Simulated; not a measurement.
# ZrNbN2 (R-3m): a series of runs

Runs on ZrNbN2. Level: PBEsol. Tasks: elastic constants, density of states.

Program: an electronic-structure code. These are calculated values, not measurements. Logs are shortened: lines on timing, memory, paths and dates and some standing lists are left out, and cuts for length are marked.

### 1 Starting point

It takes space group R-3m (No. 166, trigonal). Conventional cell: a = 3.223 Å, b = 3.223 Å, c = 15.518 Å, α = 90.00°, β = 90.00°, γ = 120.00°. Around Nb (site symmetry -3m) lie 6 N at 2.26 Å. Around Zr (site symmetry -3m) lie 6 N at 2.27 Å. N (site symmetry 3m) has 3 Nb at 2.26 Å and 3 Zr at 2.27 Å as nearest neighbours.

The cell comes from a database or a generator and needn't be the stable form of this composition.

### 2 Elastic constants, PBEsol

File input.yaml:

```yaml
crystal:
  lattice:
    - [1.6116010558, 0.9304583034, 5.1727025522]
    - [-1.6116010558, 0.9304583034, 5.1727025522]
    - [0.0, -1.8609166068, 5.1727025522]
  atoms:
    - { symbol: Nb, position: [0.0, 0.0, 0.0] }
    - { symbol: Zr, position: [0.5, 0.5, 0.5] }
    - { symbol: "N", position: [0.250783, 0.250783, 0.250783] }
    - { symbol: "N", position: [0.749217, 0.749217, 0.749217] }
hamiltonian:
  xc: pbesol
  pseudopotentials: { kind: paw }
kpoints:
  mp_grid: { grid: [8, 8, 8] }
scf:
  occupations: { method: fermi_dirac, width: 0.05 }
output:
  forces: true
  stress: true
elastic:
  mode: relaxed_ion
  stencil: two_point
```

Potentials or basis: built-in PAW.

The run is started by

```sh
> dft run input.yaml --threads 2 --pin off --max-ram 5632MiB --backend cpu --events-out ev --progress --plain --runs-dir out
```

Output:

```text
Warning: RAYON_NUM_THREADS=2 ignored (pool sized by the plan → 2); use --threads N
Engine: dft, aarch64-unknown-linux-gnu
Pseudopotentials: kind: paw
Pseudopotential: Nb, paw, valence charge 13, recommended cutoff 420 eV (normal), Nb.paw
Pseudopotential: Zr, paw, valence charge 12, recommended cutoff 420 eV (normal), Zr.paw
Pseudopotential: N, paw, valence charge 5, recommended cutoff 420 eV (normal), N.paw
Functional definition: PBEsol
  exchange = pbesol_x
  correlation = pbesol_c
Crystal: 4 atoms, lattice volume = 46.540 Å³
Basis set: ecut = 420 eV, 923 PW (Γ), exchange–correlation on 80×80×80 points (8 copies of the dense FFT grid, shifted against one another)
Bands: 22, of which v1, the nominal top of the filled ones, is band 18 counted from 1 (17 counted from 0)
Symmetry: 12 space group operations
Space group: R-3m (ITA 166), of the structure as read, at distance tolerance 3.6e-5 Å
k-points: 65 of 512
Non-local potential: Nb, projectors of the file, l = 0: 3, l = 1: 2, l = 2: 2, l = 3: 1
Non-local potential: Zr, projectors of the file, l = 0: 3, l = 1: 2, l = 2: 2, l = 3: 2
Non-local potential: N, projectors of the file, l = 0: 2, l = 1: 2, l = 2: 1
PAW form: soft (Blöchl's): semilocal exchange-correlation on the pseudo side does not see the compensation charge
PAW frozen core: Nb, regenerated for the run's functional, and the local potential with it (the file was generated under x = pbe(κ = 0.804, μ = 0.2195149727645171), c = pbe(β = 0.06672455060314922))
PAW frozen core: Zr, regenerated for the run's functional, and the local potential with it (the file was generated under x = pbe(κ = 0.804, μ = 0.2195149727645171), c = pbe(β = 0.06672455060314922))
PAW frozen core: N, regenerated for the run's functional, and the local potential with it (the file was generated under x = pbe(κ = 0.804, μ = 0.2195149727645171), c = pbe(β = 0.06672455060314922))
PAW one-centre angular grid: Nb, 590 points (default); XC on 64 Gauss nodes
PAW one-centre angular grid: Zr, 590 points (default); XC on 64 Gauss nodes
PAW one-centre angular grid: N, 110 points (default); XC on 64 Gauss nodes
Initial density: superposition of atomic densities (neutral atoms: chi_scale 0, normalization atom), corrected by the library's trained network
Initial wavefunctions: pseudopotential atomic-orbital guess
Functional: x = pbesol(κ = 0.804, μ = 0.12345679012345678), c = pbesol(β = 0.046)
SCF iter   1: F=—  HF=-9387.219852 eV  |F-HF|=—  |Δ(HF+E_count)|=         —  Δρ=1.23e-2  dr2=7.22e-2  ethr=1.77e-3  ⟨swp⟩=5.2  Hψ=6290  notcnv=0
preconditioner: auto → Kerker (q_TF=auto, 2.602 Å⁻¹)  [metal: Δε(μ)=0.019 eV  Ē_g=8.790 eV  σ=0.050 eV  W_gap=0.09  n_scr=16 (ndim 8)  ℏωp=23.7 eV  f_vac=0.000  D(μ)=1.72/eV (n_scr^D=16)]
SCF iter   2: F=—  HF=-9387.204886 eV  |F-HF|=—  |Δ(HF+E_count)|=   1.50e-2  Δρ=4.24e-3  dr2=8.94e-3  ethr=2.06e-4  ⟨swp⟩=1.9  Hψ=2136  notcnv=0
[... 395 lines left out ...]
--- Stress (GPa, compression-positive) ---
      -13.830122       0.000000       0.000000
        0.000000     -13.830122      -0.000000
        0.000000      -0.000000     -10.369983
  P = ⅓ Tr σ = -12.6767 GPa (-126.767 kbar)
--- Band table (eV; the first three rows and the last of 65) ---
  k-point 0: bands = ["-37.7335", "-31.2429", "-13.9747", "-13.6249", "-13.6249", "-9.5242", "-8.9857", "-8.9857", "1.6340", "3.9589", "10.1141", "12.0300", "12.0300", "15.4124", "15.4124", "15.5024", "17.0030", "17.0030", "17.2904", "18.9916", "18.9916", "20.7662"]
  k-point 1: bands = ["-37.7251", "-31.2282", "-13.9507", "-13.7091", "-13.6429", "-9.5039", "-9.1314", "-9.0147", "1.9083", "3.7274", "10.4889", "12.1931", "12.3158", "13.9825", "14.8323", "14.8332", "16.9724", "17.7476", "17.9443", "19.4025", "19.8695", "20.3471"]
  k-point 2: bands = ["-37.7048", "-31.1925", "-13.9126", "-13.8874", "-13.6860", "-9.4785", "-9.4403", "-9.0841", "2.5138", "3.3110", "11.2466", "12.2410", "12.5711", "12.8380", "13.8774", "14.0792", "16.7728", "18.9100", "19.0225", "19.2114", "20.3591", "20.4952"]
  k-point 64: bands = ["-37.7331", "-31.2443", "-13.9306", "-13.6247", "-13.6247", "-9.6202", "-8.9868", "-8.9868", "2.7148", "2.7316", "12.1680", "12.4619", "12.9890", "12.9890", "13.4369", "13.4369", "17.9917", "17.9917", "18.0631", "18.7269", "19.2294", "19.2294"]
--- Elastic constants: 3 strain directions × 2 members + reference (group order 12) ---
  dense FFT box of the reference and of every strained cell: 40×40×40
  strains applied: 11, 33, 23; error gains: componentwise 1.00 (the most a stress slope's error grows in a printed constant), spectral 1.41 (1 for all six strains in a standard setting)
  reference relaxed by the batch: 5 steps; max|allowed force component| 1.17e-1 eV/Å at the deck's positions, 4.07e-8 at the last accepted step, 4.16e-8 by the solve of record
  largest displacement 1.1e-2 Å; the constants are those of the deck's cell at these positions:
  atoms:
    - { symbol: Nb, position: [1.3973381245674955e-20, 1.3973381245675214e-20, 1.3973381245675094e-20] }
    - { symbol: Zr, position: [0.5, 0.5, 0.5] }
    - { symbol: N, position: [0.25146750066656304, 0.25146750066656304, 0.25146750066656304] }
    - { symbol: N, position: [0.748532499333437, 0.748532499333437, 0.748532499333437] }
  C = ∂σ_k/∂η_j (tension-positive GPa; Voigt order 11 22 33 23 13 12):
       425.194    118.004    175.003     50.411     -0.000     -0.000
       118.004    425.194    175.003    -50.411     -0.000      0.000
       178.538    178.538    388.910     -0.000     -0.000      0.000
        50.398    -50.398      0.000    187.354     -0.000      0.000
        -0.000      0.000     -0.000      0.000    187.354     50.398
         0.000     -0.000     -0.000      0.000     50.411    153.595
  reference stress σ⁰ (GPa):     13.830     13.830     10.370      0.000     -0.000     -0.000
  C* (energy form; C + prestress term) asymmetry max|C*_kj − C*_jk| = 7.479e-2 GPa — a small one proves nothing (zero by symmetry where the batch's group is 432, −43m or m−3m); a large one is finite-difference/SCF noise where every solve meets its electron count
  moduli (Voigt/Reuss/Hill, GPa): K = 242.49/242.30/242.40   G = 156.84/139.78/148.31   E = 369.56   ν = 0.246
  mechanically stable: yes (min eigenvalue of sym C = 117.32 GPa)
  the stresses are not corrected for the forces that the relaxations left standing (`elastic.f_tol`)
  strain η (Voigt 11):  stress-route row diagonal C_11 = 425.19 GPa, energy-path curvature d²(F+E_count+ΔE)/dδ²/Ω₀ = 424.38 GPa
         δ    σ_11 (GPa)             F (eV)   n_scf  n_hpsi   n_pw
    -2.000e-3      12.9727       -9387.2117393       8   50810    936   relax 2 steps, max|allowed force component| 2.50e-5 eV/Å
     2.000e-3      14.6735       -9387.1957346       8   50784    945   relax 2 steps, max|allowed force component| 4.89e-5 eV/Å
  strain η (Voigt 33):  stress-route row diagonal C_33 = 388.91 GPa, energy-path curvature d²(F+E_count+ΔE)/dδ²/Ω₀ = 388.69 GPa
         δ    σ_33 (GPa)             F (eV)   n_scf  n_hpsi   n_pw
    -2.000e-3       9.5905       -9387.2097657       8   21994    936   relax 1 steps, max|allowed force component| 3.67e-6 eV/Å
     2.000e-3      11.1461       -9387.1977252       8   22550    939   relax 2 steps, max|allowed force component| 1.03e-6 eV/Å
  strain η (Voigt 23):  stress-route row diagonal C_44 = 187.35 GPa, energy-path curvature d²(F+E_count+ΔE)/dδ²/Ω₀ = 181.43 GPa
         δ    σ_23 (GPa)             F (eV)   n_scf  n_hpsi   n_pw
    -2.000e-3      -0.3743       -9387.2038720       8   52113    936   relax 3 steps, max|allowed force component| 3.65e-7 eV/Å
     2.000e-3       0.3751       -9387.2038741       8   52098    936   relax 3 steps, max|allowed force component| 3.59e-7 eV/Å
```

Wall time 97 s (2 threads of Arm Neoverse V1, shared host); peak memory 0.5 GiB.

Results:

* Free energy: -9387.2040 eV
* Pressure: -12.7 GPa
* Band gap on the k mesh: none (metal or under the smearing width)
* Voigt bulk modulus: 242 GPa

Stress tensor (GPa, compression positive):
```
-13.83   0.00   0.00
  0.00 -13.83   0.00
  0.00   0.00 -10.37
```

Elastic tensor in Voigt notation (GPa, in the Cartesian axes of the cell as first typed):
```
425 118 175  50   0   0
118 425 175 -50   0   0
179 179 389   0   0   0
 50 -50   0 187   0   0
  0   0   0   0 187  50
  0   0   0   0  50 154
```

Caveat: the cell is more than 3 GPa from zero pressure, which shifts response properties; elastic constants of metals need much finer meshes, so these are rough; the pressure holds a Pulay correction of +0.4 GPa for the finite cutoff; the PAW data sets come from PBE, with cores solved anew for the run's functional, which leaves a small shift of forces and pressure.

### 3 Density of states, PBEsol

input.yaml: that of step 2 with these lines changed.

```diff
@@ -17,2 +17,3 @@
   occupations: { method: fermi_dirac, width: 0.05 }
+  n_extra_bands: 10
 output:
@@ -20,4 +21,7 @@
   stress: true
-elastic:
-  mode: relaxed_ion
-  stencil: two_point
+  eigenvalues: true
+  dos: { projected: false, de: 0.05, nscf_kmesh: { grid: [12, 12, 12] } }
+  write_density: true
+  write_potential: true
+  elf: true
+  volumetric_format: npy
```

Potentials or basis: built-in PAW.

The run is started by

```sh
> dft run input.yaml --threads 2 --pin off --max-ram 5632MiB --backend cpu --events-out ev --progress --plain --runs-dir out
```

Output:

```text
Warning: RAYON_NUM_THREADS=2 ignored (pool sized by the plan → 2); use --threads N
basis.fft_grid_basis auto: the FFT boxes are laid along the combinations [[1, -1, 0], [0, 1, 0], [0, -1, 1]] of the cell's own vectors, 3.223, 5.497 and 3.223 Å long. The dense box has 24×40×24 points. Along the cell's own vectors, as sized, it would have 40×40×40, 2.78 times as many. Of the 12 symmetry operations that the crystal satisfies within crystal.symmetry.tolerance (time reversal apart; of a slab, those that keep its plane) the dense box along the cell's own vectors carries 12, and the one as laid loses 8 of those. basis.fft_grid_basis: typed keeps the cell's own vectors: state it where this run's energies or levels are differenced outside the engine with another run's, or held beside a run that keeps those vectors. Those combinations have planes normal to reciprocal vector 3, as the cell's own vectors have. Each planar average written beside output.write_density, output.write_potential has a row for each plane of the box: 24. The volumetric files lie along those combinations, not along the cell's own vectors: a cube or XSF file states them, and fields.json those of NumPy files.
scf.n_extra_bands = 10 over 18 filled bands (N_el = 35.0): the run solves 28 bands
[... 8 set-up lines as earlier in the session ...]
Crystal: 4 atoms, lattice volume = 46.540 Å³
Basis set: ecut = 420 eV, 923 PW (Γ), FFT grids on a1−a2, a2, −a2+a3, exchange–correlation on 48×80×48 points (8 copies of the dense FFT grid, shifted against one another)
Bands: 28, of which v1, the nominal top of the filled ones, is band 18 counted from 1 (17 counted from 0)
[... 2 set-up lines as earlier in the session ...]
k-points: 65 of 512
[... 8 set-up lines as earlier in the session ...]
[... 14 lines left out ...]
NSCF: frozen V_eff on 189 k-points
SCF converged after 6 iterations
Free energy (F): -9387.202721 eV
Harris-Foulkes:  -9387.202721 eV  (|F-HF|=2.53e-9)
Internal energy: -9387.189590 eV  (E = F + TS)
E sigma→0 (E₀):  -9387.196156 eV
Entropy (-TS):   -0.013131 eV (-3.283 meV/atom)
Fermi energy:    18.332039 eV
--- Per-component energies (eV) ---
  E_band       = -61.435635
  E_kinetic    = 989.851699
  E_local      = -1394.750857  (includes V_loc(G=0)·N_el)
  E_nonlocal   = 289.936819
  E_hartree    = 418.817035
  E_xc         = -456.420154
  E_vxc        = -558.194964  (∫ρ·V_xc dr)
  E_paw        = -6160.851552  (= ΣΔE_a)
  E_vpaw       = -225.913673  (= ΣTr[D̂ρ^β])
  E_aug_tail   = 0.000209  (compensation charges beyond the density's cutoff)
  E_ewald      = -3074.183417
  E_core_change = 0.410627  (= ΣΔE_core)
  E_smearing   = -0.013131  (= −TS)
  E_closure    = 0.000000  (closes the sum)
  Σ components = -9387.202721   (vs F -9387.202721, Δ=0.00e0)
--- Forces (eV/Å), atoms counted from 1 ---
  atom   1  Nb    -0.00000000     0.00000000    -0.00000000
  atom   2  Zr    -0.00000000     0.00000000     0.00000000
  atom   3  N      0.00000000    -0.00000000     0.11732994
  atom   4  N     -0.00000000     0.00000000    -0.11732994
  max |Σ_I F_I| component: 1.39e-17 eV/Å
--- Stress (GPa, compression-positive) ---
      -13.718758       0.000000       0.000000
        0.000000     -13.718758      -0.000000
        0.000000      -0.000000     -10.364137
  P = ⅓ Tr σ = -12.6006 GPa (-126.006 kbar)
--- Band table (eV; the first three rows and the last of 65) ---
  k-point 0: bands = ["-37.7274", "-31.2460", "-13.9696", "-13.6158", "-13.6158", "-9.5311", "-8.9912", "-8.9912", "1.6382", "3.9607", "10.1136", "12.0376", "12.0376", "15.4118", "15.4118", "15.4992", "17.0035", "17.0035", "17.2780", "18.9788", "18.9788", "20.7632", "20.7632", "20.8504", "21.1724", "22.7854", "25.4875", "25.4875"]
  k-point 1: bands = ["-37.7191", "-31.2313", "-13.9457", "-13.6994", "-13.6337", "-9.5105", "-9.1381", "-9.0204", "1.9130", "3.7290", "10.4886", "12.2004", "12.3248", "13.9795", "14.8293", "14.8331", "16.9667", "17.7448", "17.9317", "19.3905", "19.8959", "20.3109", "20.6236", "20.6610", "22.0846", "23.6530", "25.3608", "25.3822"]
  k-point 2: bands = ["-37.6989", "-31.1955", "-13.9029", "-13.8814", "-13.6766", "-9.4871", "-9.4469", "-9.0901", "2.5189", "3.3128", "11.2471", "12.2441", "12.5781", "12.8460", "13.8679", "14.0798", "16.7629", "18.9075", "19.0314", "19.1955", "20.3425", "20.5241", "20.8279", "21.4962", "22.8882", "24.5764", "24.9847", "27.3402"]
  k-point 64: bands = ["-37.7271", "-31.2475", "-13.9254", "-13.6156", "-13.6156", "-9.6271", "-8.9923", "-8.9923", "2.7070", "2.7456", "12.1855", "12.4404", "13.0384", "13.0384", "13.3905", "13.3905", "17.9965", "17.9965", "18.0131", "18.7804", "19.2279", "19.2279", "21.8650", "21.8650", "22.9657", "22.9657", "23.5214", "23.5679"]
```

rho_z.tsv:

```text
# z_ang	rho[e/angstrom^3]
# format = dft-planar-average/11
# lattice	1.611601056	0.930458303	5.172702552
# lattice	-1.611601056	0.930458303	5.172702552
# lattice	0.000000000	-1.860916607	5.172702552
# sites	4
# site	41	0.000000000	0.000000000	0.000000000
# site	40	0.000000000	0.000000000	7.759053828
# site	7	0.000000000	0.000000000	3.891677592
# site	7	0.000000000	0.000000000	11.626430064
0.000000	8.059268e-1
0.229052	8.065879e-1
0.458105	8.038915e-1
0.687157	7.883987e-1
0.916210	7.575201e-1
1.145262	7.232345e-1
[... 16 lines left out ...]
5.039155	8.038915e-1
5.268207	8.065879e-1
```

Wall time 6.3 s (2 threads of Arm Neoverse V1, shared host); peak memory 0.41 GiB.

What came out:

| Property | Result |
| --- | --- |
| Free energy | -9387.2027 eV |
| Pressure | -12.6 GPa |
| Largest force | 0.117 eV/Å |
| Band gap on the k mesh | none (metal or under the smearing width) |
| Density of states at the Fermi level | 1.61 states/eV per cell |

Forces in eV/Å, atoms in the order of the input:
```
Nb   0.000  0.000  0.000
Zr   0.000  0.000  0.000
N    0.000  0.000  0.117
N    0.000  0.000 -0.117
```

Stress tensor (GPa, compression positive):
```
-13.72   0.00   0.00
  0.00 -13.72   0.00
  0.00   0.00 -10.36
```

Levels at points of the mesh, in eV from the Fermi level:
| k point | band 14 | band 15 | band 16 | band 17 | band 18 | band 19 | band 20 | band 21 |
| --- | --- | --- | --- | --- | --- | --- | --- | --- |
| (0.00, 0.00, 0.00) | -2.92 | -2.92 | -2.83 | -1.33 | -1.33 | -1.05 | 0.65 | 0.65 |
| (0.00, 0.00, -0.50) | -5.44 | -5.18 | -5.03 | -1.39 | -0.67 | 1.83 | 1.98 | 3.39 |
| (0.00, -0.50, -0.50) | -5.09 | -4.13 | -3.54 | -3.45 | 1.63 | 1.84 | 2.35 | 2.53 |
| (-0.50, -0.50, -0.50) | -5.29 | -4.94 | -4.94 | -0.34 | -0.34 | -0.32 | 0.45 | 0.90 |

States per cell in windows of 1 eV (zero at the Fermi level; states under -8 eV left out):
| from (eV) | total |
| --- | --- |
| -8.0 | 0.99 |
| -7.0 | 2.22 |
| -6.0 | 5.59 |
| -5.0 | 2.61 |
| -4.0 | 0.62 |
| -3.0 | 0.45 |
| -2.0 | 0.98 |
| -1.0 | 1.40 |
| 0.0 | 1.76 |
| 1.0 | 3.23 |
| 2.0 | 3.10 |
| 3.0 | 3.96 |
| 4.0 | 1.85 |
| 5.0 | 2.09 |
| 6.0 | 1.77 |
| 7.0 | 1.09 |

Caveat: the pressure holds a Pulay correction of +0.4 GPa for the finite cutoff; the PAW data sets come from PBE, with cores solved anew for the run's functional, which leaves a small shift of forces and pressure; the density of states is complete only up to the lowest level of the last band computed.
